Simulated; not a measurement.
# GaC+ (singlet): correlated methods under varied settings at distance C1–Ga2 = 2.199 Å, part 2 of 2

Gaussian basis; the settings change from run to run. Earlier steps stand in the parts before.

## Step 7: CCSDT(Q)/B on UHF/6-31G*

in.yaml reads:

```yaml
crystal:
  periodic: [false, false, false]
  atoms:
    - {symbol: C, position_ang: [0.000000, 0.000000, 0.000000]}
    - {symbol: Ga, position_ang: [0.000000, 0.000000, 2.199000]}
basis:
  gaussian: {orbitals: "6-31G*"}
total_charge: 1
magnetization: {spin_polarized: true, initial_magnetization: 0}
correlation: {method: ccsdt_q_b, electrons: outside_noble_gas}
output: {forces: true}
```

Launch:

```sh
> dft run in.yaml --threads 1 --pin off --events-out ev --progress --plain --max-ram 2393MiB
```

What it wrote:

```text
Functional definition: HF
  name "HF"
  cite "Fock, Z. Phys. 61, 126 (1930) doi:10.1007/BF01340294"
  parent pbe
  exchange = exact_x
  correlation = 0
780 factors; integrals over basis functions are off by at most 1.3e-7 eV
mean field evaluation 1: about -53340.8020 eV, gradient 1.4e1 eV
mean field evaluation 2: about -53340.8167 eV, gradient 1.4e1 eV
mean field evaluation 4: about -53342.8977 eV, gradient 1.9e0 eV
mean field evaluation 8: about -53342.9928 eV, gradient 8.5e-2 eV
mean field evaluation 16: about -53343.2700 eV, gradient 1.7e0 eV
mean field evaluation 32: about -53345.0061 eV, gradient 4.0e-1 eV
mean field evaluation 64: about -53342.5651 eV, gradient 2.0e0 eV
mean field evaluation 96: about -53344.8350 eV, gradient 2.7e0 eV
mean field evaluation 128: about -53345.0163 eV, gradient 7.4e-2 eV
mean field evaluation 160: about -53345.0164 eV, gradient 8.3e-7 eV
mean field evaluation 192: about -53345.0163 eV, gradient 6.4e-2 eV
mean field evaluation 224: about -53345.0161 eV, gradient 1.1e-1 eV
mean field evaluation 256: about -53343.5523 eV, gradient 1.7e0 eV
mean field evaluation 288: about -53343.3992 eV, gradient 1.1e1 eV
mean field evaluation 320: about -53344.3420 eV, gradient 6.7e0 eV
mean field evaluation 352: about -53344.9575 eV, gradient 1.3e0 eV
mean field evaluation 384: about -53344.7675 eV, gradient 2.2e0 eV
mean field evaluation 416: about -53342.9838 eV, gradient 7.7e-1 eV
mean field evaluation 448: about -53343.0283 eV, gradient 5.4e0 eV
mean field evaluation 480: about -53344.2102 eV, gradient 2.2e0 eV
mean field evaluation 512: about -53340.8864 eV, gradient 1.1e1 eV
mean field evaluation 544: about -53341.6927 eV, gradient 3.8e0 eV
mean field evaluation 576: about -53338.6689 eV, gradient 1.3e1 eV
mean field evaluation 608: about -53345.0163 eV, gradient 2.1e-2 eV
mean field evaluation 640: about -53342.9970 eV, gradient 3.9e-1 eV
mean field evaluation 672: about -53342.9005 eV, gradient 2.0e-1 eV
mean field evaluation 704: about -53342.0364 eV, gradient 1.6e0 eV
mean field evaluation 736: about -53339.9316 eV, gradient 3.8e0 eV
mean field evaluation 768: about -53338.7666 eV, gradient 3.5e-2 eV
mean field evaluation 800: about -53338.8720 eV, gradient 1.5e0 eV
mean field evaluation 832: about -53341.2100 eV, gradient 3.3e-4 eV
mean field evaluation 864: about -53342.9809 eV, gradient 1.2e-1 eV
mean field evaluation 896: about -53345.0164 eV, gradient 1.0e-2 eV
mean field evaluation 928: about -53339.1859 eV, gradient 1.0e1 eV
mean field evaluation 960: about -53343.2775 eV, gradient 4.6e-4 eV
mean field evaluation 992: about -53342.9030 eV, gradient 5.1e-4 eV
mean field evaluation 1024: about -53342.8286 eV, gradient 7.0e0 eV
mean field evaluation 1056: about -53336.6858 eV, gradient 2.0e1 eV
mean field evaluation 1088: about -53343.8141 eV, gradient 9.7e0 eV
mean field evaluation 1120: about -53341.0152 eV, gradient 6.4e0 eV
mean field evaluation 1152: about -53343.3938 eV, gradient 8.7e-1 eV
mean field evaluation 1184: about -53343.7717 eV, gradient 2.3e0 eV
mean field evaluation 1216: about -53343.7707 eV, gradient 2.3e0 eV
mean field evaluation 1248: about -53344.8660 eV, gradient 7.9e-2 eV
mean field evaluation 1280: about -53344.8660 eV, gradient 2.5e-4 eV
mean field evaluation 1312: about -53343.2582 eV, gradient 1.6e-1 eV
mean field evaluation 1344: about -53343.2869 eV, gradient 4.7e-3 eV
mean field evaluation 1376: about -53342.7968 eV, gradient 9.9e-1 eV
mean field evaluation 1408: about -53343.2155 eV, gradient 2.6e0 eV
mean field evaluation 1440: about -53343.4825 eV, gradient 9.0e-1 eV
mean field evaluation 1472: about -53343.2102 eV, gradient 2.8e0 eV
mean field evaluation 1504: about -53337.4615 eV, gradient 1.4e1 eV
mean field -53345.01635596 eV, -1960.3931925306 hartree, gradient 1.3e-6 eV, S^2 1.066294; 24 other end points of the search recorded, 0 dependent functions left out
determinant -53345.01635596 eV, -1960.3931925306 hartree, with singles and doubles -53348.25351470 eV, -1960.5121559202 hartree
determinant -53344.86601847 eV, -1960.3876677301 hartree, with singles and doubles -53348.16268169 eV, -1960.5088178687 hartree
determinant -53344.64391643 eV, -1960.3795056305 hartree, with singles and doubles -53348.16450819 eV, -1960.5088849914 hartree
determinant -53343.28688979 eV, -1960.3296358211 hartree, with singles and doubles -53347.24385951 eV, -1960.4750517765 hartree
determinant -53343.27752551 eV, -1960.3292916903 hartree, with singles and doubles -53347.14576954 eV, -1960.4714470365 hartree
determinant -53342.99326814 eV, -1960.3188454246 hartree, with singles and doubles -53347.15602045 eV, -1960.4718237503 hartree
determinant -53342.99299928 eV, -1960.3188355443 hartree, with singles and doubles -53347.17089345 eV, -1960.4723703230 hartree
determinant -53342.90298559 eV, -1960.3155276023 hartree, with singles and doubles -53346.51428385 eV, -1960.4482403655 hartree
determinant -53342.11921921 eV, -1960.2867247188 hartree, with singles and doubles -53345.23331997 eV, -1960.4011658110 hartree
determinant -53345.01635596 eV, -1960.3931925306 hartree, with singles and doubles -53348.28779674 eV, -1960.5134157621 hartree
determinant -53344.86601847 eV, -1960.3876677301 hartree, with singles and doubles -53348.22556505 eV, -1960.5111287896 hartree
determinant -53344.64391643 eV, -1960.3795056305 hartree, with singles and doubles -53348.26036290 eV, -1960.5124075868 hartree
mean field evaluation 1536: about -53344.6259 eV, gradient 1.7e-1 eV
15 core orbitals not correlated: weight in the atoms' cores, before any rotation towards them, 0.999 or more for the frozen orbitals, at most 0.001 for the correlated occupied ones
reference -53344.64391643 eV, -1960.3795056305 hartree; 3, 3 occupied and 32, 32 virtual orbitals, 780 factors
second order -2.42614253 eV of doubles, -0.00000000 eV of singles
cycle   1  -2.98614041 eV  change   -5.6e-1 eV  update   9.0e-2
cycle   2  -3.36538883 eV  change   -3.8e-1 eV  update   5.4e-2
cycle   3  -3.53842050 eV  change   -1.7e-1 eV  update   4.0e-2
cycle   4  -3.65011996 eV  change   -1.1e-1 eV  update   3.0e-2
cycle   5  -3.71820311 eV  change   -6.8e-2 eV  update   2.4e-2
cycle   6  -3.77792881 eV  change   -6.0e-2 eV  update   2.1e-2
cycle   7  -3.85690709 eV  change   -7.9e-2 eV  update   2.0e-2
cycle   8  -3.98018001 eV  change   -1.2e-1 eV  update   1.8e-2
cycle   9  -4.15932660 eV  change   -1.8e-1 eV  update   1.5e-2
cycle  10  -4.16309356 eV  change   -3.8e-3 eV  update   8.1e-3
cycle  11  -4.22227851 eV  change   -5.9e-2 eV  update   5.5e-3
cycle  12  -4.20557939 eV  change    1.7e-2 eV  update   3.3e-3
cycle  13  -4.22365649 eV  change   -1.8e-2 eV  update   2.1e-3
cycle  14  -4.21059343 eV  change    1.3e-2 eV  update   1.2e-3
cycle  15  -4.21902780 eV  change   -8.4e-3 eV  update   9.8e-4
cycle  16  -4.21810238 eV  change    9.3e-4 eV  update   4.4e-4
cycle  17  -4.21821492 eV  change   -1.1e-4 eV  update   2.8e-4
cycle  18  -4.21830903 eV  change   -9.4e-5 eV  update   1.7e-4
cycle  19  -4.21824232 eV  change    6.7e-5 eV  update   9.2e-5
cycle  20  -4.21809611 eV  change    1.5e-4 eV  update   5.7e-5
cycle  21  -4.21796196 eV  change    1.3e-4 eV  update   3.0e-5
cycle  22  -4.21793125 eV  change    3.1e-5 eV  update   1.6e-5
cycle  23  -4.21795407 eV  change   -2.3e-5 eV  update   9.8e-6
cycle  24  -4.21795878 eV  change   -4.7e-6 eV  update   3.7e-6
cycle  25  -4.21796332 eV  change   -4.5e-6 eV  update   2.2e-6
cycle  26  -4.21796308 eV  change    2.4e-7 eV  update   1.2e-6
cycle  27  -4.21796105 eV  change    2.0e-6 eV  update   7.4e-7
cycle  28  -4.21795941 eV  change    1.6e-6 eV  update   4.4e-7
cycle  29  -4.21795828 eV  change    1.1e-6 eV  update   2.7e-7
cycle  30  -4.21795828 eV  change   -2.6e-9 eV  update   1.8e-7
cycle  31  -4.21795844 eV  change   -1.6e-7 eV  update   1.1e-7
cycle  32  -4.21795824 eV  change    2.0e-7 eV  update   9.0e-8
cycle  33  -4.21795820 eV  change    4.2e-8 eV  update   1.1e-7
cycle   1  -4.21795796 eV  update   1.4e-7
cycle   2  -4.21795792 eV  change    4.9e-8 eV  update   7.0e-8
cycle   3  -4.21795781 eV  change    1.1e-7 eV  update   5.1e-8
cycle   4  -4.21795771 eV  change    9.8e-8 eV  update   3.4e-8
cycle   5  -4.21795762 eV  change    9.0e-8 eV  update   2.5e-8
perturbative correction -0.05605497 eV, -0.0020599822 hartree
WARN: the results are in doubt because among natural orbitals full CI differs from the method by +1.487 eV
the calculation of the forces begins
Total energy: -53348.91792902 eV, -1960.5365726962 hartree
Atom 0 at     0.000000     0.000000     0.000000 Å, force     0.000000     0.000000     0.421392 eV/Å
Atom 1 at     0.000000     0.000000     2.199000 Å, force    -0.000000    -0.000000    -0.421392 eV/Å
Dipole moment:     0.000000     0.000000     0.187751 e Å
In doubt: among natural orbitals full CI differs from the method by +1.487 eV
```

It took 89 s on 1 thread of Arm Neoverse V2, shared host; peak memory 0.65 GiB.

From the report: ⟨S²⟩ of the determinant 1.007 (pure singlet: 0.00); correlation -4.2740 eV; T1 0.039; largest double amplitude 0.55. The determinant of CCSDT(Q)/B (⟨S²⟩ 1.01) is far from a pure spin state, so its energy mixes those of several spin states; high orders of coupled cluster remove much of that, low ones don't. Mind the lines of doubt at the end of the log.

## Step 8: All runs side by side

Where basis and cores are those of an earlier FCI/cc-pVDZ run (-53354.6348 eV), and the records show the same count of frozen orbitals and kind of state, the miss against it is given; a blank cell means that this couldn't be shown. † marks a result that the program doubts.

| level | correlated | functions | energy (eV) | from FCI (meV) | time |
| --- | --- | --- | --- | --- | --- |
| HF/aug-cc-pVDZ |  | 59 | -53349.9185 |  | 0.84 s |
| CASSCF(2,5)/6-31G (excited root 3 of an average) |  | 38 | -53342.5112 |  | 6.5 s |
| CCSD(T) on RHF/def2-mTZVP † | outside noble gas | 55 | -53355.3207 |  | 14 s |
| CASSCF(6,5)/cc-pVDZ |  | 41 | -53351.6794 | 2955.4 | 12 s |
| NEVPT4(SD)(2,6)/cc-pVDZ (relativity set) † | outside noble gas | 41 | -53763.4103 |  | 22 s |
| CCSDT(Q)/B on UHF/6-31G* † | outside noble gas | 50 | -53348.9179 |  | 89 s |

## Step 9: Results

This closing draws on all 2 parts.

| quantity | value |
| --- | --- |
| runs | 6 |
| quickest | HF/aug-cc-pVDZ, 0.84 s |
| slowest | CCSDT(Q)/B on UHF/6-31G* †, 89 s |

What this shows: Total energies in different bases, with other cores or another treatment of relativity can't be set against each other. «valence» and «outside noble gas» are the program's key words; the logs give how many orbitals each freezes, and for Ga to Kr the 3d shell needn't follow the word's plain sense. CCSDT(Q)/B on UHF/6-31G* † took 105 times as long as HF/aug-cc-pVDZ; the jobs differ in more than the method. Hartree-Fock, CASSCF and CASCI lack dynamic correlation by design.
